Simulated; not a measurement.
# MoPd: the effect of target pressure

Crystal: MoPd.

```
Pd Mo
1.0
     2.79390    0.00000    0.00000
    -1.39695    2.41958    0.00000
     0.00000    0.00000    4.56637
Pd Mo
1 1
Direct
  0.33333 0.66667 0.00000
  0.66667 0.33333 0.50000
```

The cell comes from a database or a generator and needn't be the stable form of this composition.

Alike in all runs:

```yaml
Program: an electronic-structure code
Task: relaxation of cell and atoms
Functional: PBEsol
Potentials_or_basis: all-electron LAPW, scalar-relativistic
Basis_error_allowed: 0.001 eV/atom
k_mesh: 11 × 11 × 6
Occupations: fermi-dirac, width 0.05 eV
Spin: no spin polarisation
```

Each run relaxes the cell or the atoms first.

**Question.** One run gave: relaxed volume 13.78 Å³/atom. Which target pressure did it use?
A. 5 GPa
B. 20 GPa
C. 0 GPa
D. 10 GPa
E. 30 GPa

**Answer.** B.

```csv
target pressure,relaxed volume (Å³/atom)
0 GPa,14.74
5 GPa,14.46
10 GPa,14.21
20 GPa,13.78
30 GPa,13.41
```

Timing: 5 timed runs behind this (PBEsol cell relaxation; inputs of 2 atoms) took 3.8 to 9 min of wall time each (median 6.5 min), on one thread of Intel Xeon at 2.5 GHz (Skylake/Cascade Lake). The hosts were shared, so the times are rough. The program was a development build.
